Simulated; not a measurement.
# CH₆ClOSbSi: one molecule under many settings

How do the results and run time of CH₆ClOSbSi respond when the settings are drawn wide?

Computed with an electronic-structure code, Gaussian basis. Level: the settings change from run to run.

1 further run of the same task is left out (for a known fault of the program). Runs told in other sessions of the task aren't counted.

## (1) The molecule

The structure was relaxed beforehand with PBE0-D4 in a triple-zeta def2 set. Sb takes a core potential in def2 sets; no spin-orbit term is included.

SMILES `C[O][Sb]([SiH3])[Cl]`, 11 atoms, charge 0, spin multiplicity 1.

Atoms are counted from 1 here; the program's logs count them from 0.

Bond lengths: C1–O2 1.411 Å, C1–H6 1.093 Å, C1–H7 1.098 Å, C1–H8 1.096 Å, O2–Sb3 1.959 Å, Sb3–Si4 2.593 Å, Sb3–Cl5 2.374 Å, Si4–H9 1.487 Å, Si4–H10 1.482 Å, Si4–H11 1.487 Å. Angles: O2–C1–H6 107.8°, O2–C1–H7 112.5°, O2–C1–H8 111.3°, H6–C1–H7 108.2°, H6–C1–H8 108.5°, H7–C1–H8 108.5°, C1–O2–Sb3 118.7°, O2–Sb3–Si4 89.2°, O2–Sb3–Cl5 98.3°, Si4–Sb3–Cl5 92.0°, Sb3–Si4–H9 108.4°, Sb3–Si4–H10 108.1°, Sb3–Si4–H11 109.7°, H9–Si4–H10 110.7°, H9–Si4–H11 109.1°, H10–Si4–H11 110.7°.

Geometry (Å):

```xyz
11
CH6ClOSbSi
C    -1.8093    0.7498    1.1588
O    -0.5660    0.1808    0.8100
Sb   -0.4729   -0.9847   -0.7620
Si    2.1148   -0.8706   -0.6492
Cl   -0.5571    0.6941   -2.4385
H    -1.7138    1.1687    2.1633
H    -2.6214    0.0107    1.1716
H    -2.0852    1.5568    0.4710
H     2.6650   -1.4250   -1.9141
H     2.5072    0.5495   -0.4844
H     2.6039   -1.6870    0.4939
```

## (2) revPBE/def2-mTZVP

Set apart from the defaults: unrestricted orbitals, atoms shaken by 0.03 Å, finite nuclei, a point charge of -1.00 e beside it, D4 dispersion, relativity set to scalar, high accuracy, the search for lower states set to off.

File in.yaml:

```yaml
crystal:
  periodic: [false, false, false]
  atoms:
    - {symbol: C, position_ang: [-1.768046, 0.726021, 1.174402]}
    - {symbol: O, position_ang: [-0.605449, 0.189022, 0.775702]}
    - {symbol: Sb, position_ang: [-0.470247, -1.024813, -0.749640]}
    - {symbol: Si, position_ang: [2.116717, -0.818771, -0.660733]}
    - {symbol: Cl, position_ang: [-0.604644, 0.655849, -2.392462]}
    - {symbol: H, position_ang: [-1.705516, 1.179593, 2.213957]}
    - {symbol: H, position_ang: [-2.600606, -0.001490, 1.139505]}
    - {symbol: H, position_ang: [-2.072218, 1.553062, 0.487474]}
    - {symbol: H, position_ang: [2.651465, -1.477127, -1.897124]}
    - {symbol: H, position_ang: [2.571326, 0.502437, -0.467656]}
    - {symbol: H, position_ang: [2.614261, -1.655419, 0.486913]}
basis:
  gaussian: {orbitals: def2-mTZVP, nuclear_model: gaussian, point_charges: [{charge: -1.00, position_ang: [7.316, 0.873, -0.280]}]}
magnetization: {spin_polarized: true, initial_magnetization: 0}
hamiltonian: {xc: {name: revPBE}, dispersion: d4, pseudopotentials: {relativity: scalar}}
accuracy: high
scf: {lower_state_search: off}
output: {forces: true}
```

Command:

```sh
$ dft run in.yaml --threads 4 --pin off --events-out ev --progress --plain --max-ram 11315MiB
```

Log, cut to the lines that bear on the results:

```text
Functional definition: revPBE
  name "revPBE"
  cite "Zhang & Yang, Phys. Rev. Lett. 80, 890 (1998) doi:10.1103/PhysRevLett.80.890"
  cite "Perdew, Burke & Ernzerhof, Phys. Rev. Lett. 77, 3865 (1996) doi:10.1103/PhysRevLett.77.3865"
[...]
2944 factors; integrals over basis functions are off by at most 1.1e-8 eV
[...]
mean field -30168.80198712 eV, -1108.6830238782 hartree, gradient 5.0e-8 eV, S^2 0.000000; 0 other end points of the search recorded, 0 dependent functions left out
[...]
reference -30168.80199297 eV, -1108.6830240933 hartree; 37, 37 occupied and 104, 104 virtual orbitals, 2944 factors
Total energy: -30169.60972686 eV, -1108.7127077662 hartree
Relativity: scalar
Atom 0 at    -1.768046     0.726021     1.174402 Å, force    -2.658047     1.719097     0.619665 eV/Å
Atom 1 at    -0.605449     0.189022     0.775702 Å, force     2.833958    -0.444475     0.637895 eV/Å
Atom 2 at    -0.470247    -1.024813    -0.749640 Å, force     0.073860    -1.331772    -0.275986 eV/Å
Atom 3 at     2.116717    -0.818771    -0.660733 Å, force     0.148637    -1.847946     0.068027 eV/Å
Atom 4 at    -0.604644     0.655849    -2.392462 Å, force    -0.172539     0.740103    -0.883233 eV/Å
Atom 5 at    -1.705516     1.179593     2.213957 Å, force     0.093869    -0.526085    -0.715072 eV/Å
Atom 6 at    -2.600606    -0.001490     1.139505 Å, force    -0.290595    -0.050250     0.330439 eV/Å
Atom 7 at    -2.072218     1.553062     0.487474 Å, force    -0.074126     0.013377     0.238304 eV/Å
Atom 8 at     2.651465    -1.477127    -1.897124 Å, force    -0.094488     0.126578    -0.080408 eV/Å
Atom 9 at     2.571326     0.502437    -0.467656 Å, force     0.347040     1.637621     0.066227 eV/Å
Atom 10 at     2.614261    -1.655419     0.486913 Å, force    -0.165754    -0.013794    -0.003779 eV/Å
Dipole moment:     0.271850    -0.325816     0.212585 e Å
Checks for a lower state left out: stability, starts, cluster_reference, orbital_swaps, neighbouring_geometries, increment
```

It took 5.5 s on 4 threads of Intel Xeon Platinum 8488C, shared host.

Largest force 3.226 eV/Å, dipole 2.28 D, ⟨S²⟩ 0.000.

## (3) r2SCANh/def2-TZVPD

This run has charge -1, multiplicity 2, restricted open-shell orbitals, relativity set to none.

File in.yaml:

```yaml
crystal:
  periodic: [false, false, false]
  atoms:
    - {symbol: C, position_ang: [-1.809260, 0.749820, 1.158823]}
    - {symbol: O, position_ang: [-0.566045, 0.180775, 0.810013]}
    - {symbol: Sb, position_ang: [-0.472936, -0.984701, -0.761988]}
    - {symbol: Si, position_ang: [2.114845, -0.870568, -0.649180]}
    - {symbol: Cl, position_ang: [-0.557087, 0.694133, -2.438464]}
    - {symbol: H, position_ang: [-1.713830, 1.168745, 2.163340]}
    - {symbol: H, position_ang: [-2.621386, 0.010689, 1.171629]}
    - {symbol: H, position_ang: [-2.085185, 1.556849, 0.471009]}
    - {symbol: H, position_ang: [2.665043, -1.424967, -1.914090]}
    - {symbol: H, position_ang: [2.507214, 0.549457, -0.484368]}
    - {symbol: H, position_ang: [2.603926, -1.687032, 0.493873]}
basis:
  gaussian: {orbitals: def2-TZVPD}
total_charge: -1
magnetization: {spin_polarized: false, initial_magnetization: 1}
hamiltonian: {xc: {name: r2SCANh}, pseudopotentials: {relativity: none}}
```

The command is unchanged.

Log, cut to the lines that bear on the results:

```text
Functional definition: r2SCANh
  name "r2SCANh"
  cite "Bursch, Neugebauer, Ehlert & Grimme, J. Chem. Phys. 156, 134105 (2022) doi:10.1063/5.0086040"
  cite "Furness, Kaplan, Ning, Perdew & Sun, J. Phys. Chem. Lett. 11, 8208 (2020) doi:10.1021/acs.jpclett.0c02405"
  cite "Furness, Kaplan, Ning, Perdew & Sun, J. Phys. Chem. Lett. 11, 9248 (2020) doi:10.1021/acs.jpclett.0c03077"
  parent r2scan
[...]
1647 factors; their error is unknown
[...]
mean field -30121.77530001 eV, -1106.9548250027 hartree, gradient 9.8e-6 eV, S^2 0.750000; 11 other end points of the search recorded, 0 dependent functions left out
reference -30121.77533406 eV, -1106.9548262542 hartree; 38, 37 occupied and 238, 239 virtual orbitals, 1647 factors
Total energy: -30121.77533406 eV, -1106.9548262542 hartree
```

Run time: 50 s. Hardware: 4 threads of Intel Xeon Platinum 8488C, shared host; peak memory 1.9 GiB.

## (4) PBEsol/STO-3G

This run has multiplicity 3, atoms shaken by 0.15 Å, the search for lower states set to light.

File in.yaml:

```yaml
crystal:
  periodic: [false, false, false]
  atoms:
    - {symbol: C, position_ang: [-1.704840, 0.722302, 1.278152]}
    - {symbol: O, position_ang: [-0.454976, 0.288489, 0.562695]}
    - {symbol: Sb, position_ang: [-0.343982, -0.789133, -0.914390]}
    - {symbol: Si, position_ang: [2.057687, -0.877594, -0.326028]}
    - {symbol: Cl, position_ang: [-0.405485, 0.666798, -2.367268]}
    - {symbol: H, position_ang: [-1.474201, 1.222665, 2.145842]}
    - {symbol: H, position_ang: [-2.665963, 0.140503, 1.027825]}
    - {symbol: H, position_ang: [-2.165979, 1.502059, 0.470695]}
    - {symbol: H, position_ang: [2.598181, -1.400128, -1.894645]}
    - {symbol: H, position_ang: [2.627964, 0.586007, -0.493234]}
    - {symbol: H, position_ang: [2.614816, -1.384660, 0.397608]}
basis:
  gaussian: {orbitals: STO-3G}
magnetization: {spin_polarized: true, initial_magnetization: 2}
hamiltonian: {xc: {name: PBEsol}}
scf: {lower_state_search: light}
output: {forces: true}
```

The command is unchanged.

Log, cut to the lines that bear on the results:

```text
Functional definition: PBEsol
  name "PBEsol"
  cite "Perdew et al., Phys. Rev. Lett. 100, 136406 (2008) doi:10.1103/PhysRevLett.100.136406"
  cite "Perdew, Burke & Ernzerhof, Phys. Rev. Lett. 77, 3865 (1996) doi:10.1103/PhysRevLett.77.3865"
  parent pbesol
[...]
709 factors; integrals over basis functions are off by at most 3.4e-5 eV
[...]
mean field -193318.09667482 eV, -7104.3090170874 hartree, gradient 1.5e-5 eV, S^2 2.001330; 5 other end points of the search recorded, 0 dependent functions left out
[...]
reference -193318.09670142 eV, -7104.3090180649 hartree; 52, 50 occupied and 9, 11 virtual orbitals, 709 factors
Total energy: -193318.09670142 eV, -7104.3090180649 hartree
Atom 0 at    -1.704840     0.722302     1.278152 Å, force    -2.477512     0.990748    -9.365987 eV/Å
Atom 1 at    -0.454976     0.288489     0.562695 Å, force    -1.122665     2.554239     6.330132 eV/Å
Atom 2 at    -0.343982    -0.789133    -0.914390 Å, force    -0.403918   -10.797672     1.467096 eV/Å
Atom 3 at     2.057687    -0.877594    -0.326028 Å, force    -9.750207    13.513175   -21.049844 eV/Å
Atom 4 at    -0.405485     0.666798    -2.367268 Å, force    -1.017917     7.237958    -6.977013 eV/Å
Atom 5 at    -1.474201     1.222665     2.145842 Å, force     0.281844     1.183753     3.663748 eV/Å
Atom 6 at    -2.665963     0.140503     1.027825 Å, force     1.638945    -1.203371     2.174888 eV/Å
Atom 7 at    -2.165979     1.502059     0.470695 Å, force     1.534760     0.082697     2.168308 eV/Å
Atom 8 at     2.598181    -1.400128    -1.894645 Å, force    -0.924429     0.751018     3.712649 eV/Å
Atom 9 at     2.627964     0.586007    -0.493234 Å, force    -0.908239    -2.002653     0.625984 eV/Å
Atom 10 at     2.614816    -1.384660     0.397608 Å, force    13.149339   -12.309894    17.250038 eV/Å
Dipole moment:    -0.483782    -0.106515     0.475111 e Å
```

Wall time 1.7 s (4 threads of Intel Xeon Platinum 8488C, shared host).

Largest force 26.847 eV/Å, dipole 3.30 D, ⟨S²⟩ 2.001.

## (5) CCSD/def2-mTZVP

File in.yaml:

```yaml
crystal:
  periodic: [false, false, false]
  atoms:
    - {symbol: C, position_ang: [-1.809260, 0.749820, 1.158823]}
    - {symbol: O, position_ang: [-0.566045, 0.180775, 0.810013]}
    - {symbol: Sb, position_ang: [-0.472936, -0.984701, -0.761988]}
    - {symbol: Si, position_ang: [2.114845, -0.870568, -0.649180]}
    - {symbol: Cl, position_ang: [-0.557087, 0.694133, -2.438464]}
    - {symbol: H, position_ang: [-1.713830, 1.168745, 2.163340]}
    - {symbol: H, position_ang: [-2.621386, 0.010689, 1.171629]}
    - {symbol: H, position_ang: [-2.085185, 1.556849, 0.471009]}
    - {symbol: H, position_ang: [2.665043, -1.424967, -1.914090]}
    - {symbol: H, position_ang: [2.507214, 0.549457, -0.484368]}
    - {symbol: H, position_ang: [2.603926, -1.687032, 0.493873]}
basis:
  gaussian: {orbitals: def2-mTZVP}
hamiltonian: {xc: {name: HF}}
correlation: {method: ccsd}
```

The command is unchanged.

Log, cut to the lines that bear on the results:

```text
Functional definition: HF
  name "HF"
  cite "Fock, Z. Phys. 61, 126 (1930) doi:10.1007/BF01340294"
  parent pbe
[...]
1387 factors; integrals over basis functions are off by at most 1.0e-3 eV
[...]
mean field -30041.06569415 eV, -1103.9888016944 hartree, gradient 3.9e-6 eV, S^2 0.000000; 0 other end points of the search recorded, 0 dependent functions left out
16 core orbitals not correlated: weight in the atoms' cores, before any rotation towards them, 1.000 or more for the frozen orbitals, at most 0.000 for the correlated occupied ones
reference -30041.06569415 eV, -1103.9888016944 hartree; 21, 21 occupied and 104, 104 virtual orbitals, 1387 factors
second order -19.35569485 eV of doubles, -0.00000000 eV of singles
cycle   1  -19.93420501 eV  change   -5.8e-1 eV  update   1.3e-1
[...]
cycle  10  -20.71479900 eV  change    1.5e-5 eV  update   2.9e-5
Total energy: -30061.78049315 eV, -1104.7500565166 hartree
```

Run time: 6.5 s. Hardware: 4 threads of Intel Xeon Platinum 8488C, shared host; peak memory 1.1 GiB.

T1 0.014.

(Part 1 of 2 ends here.)
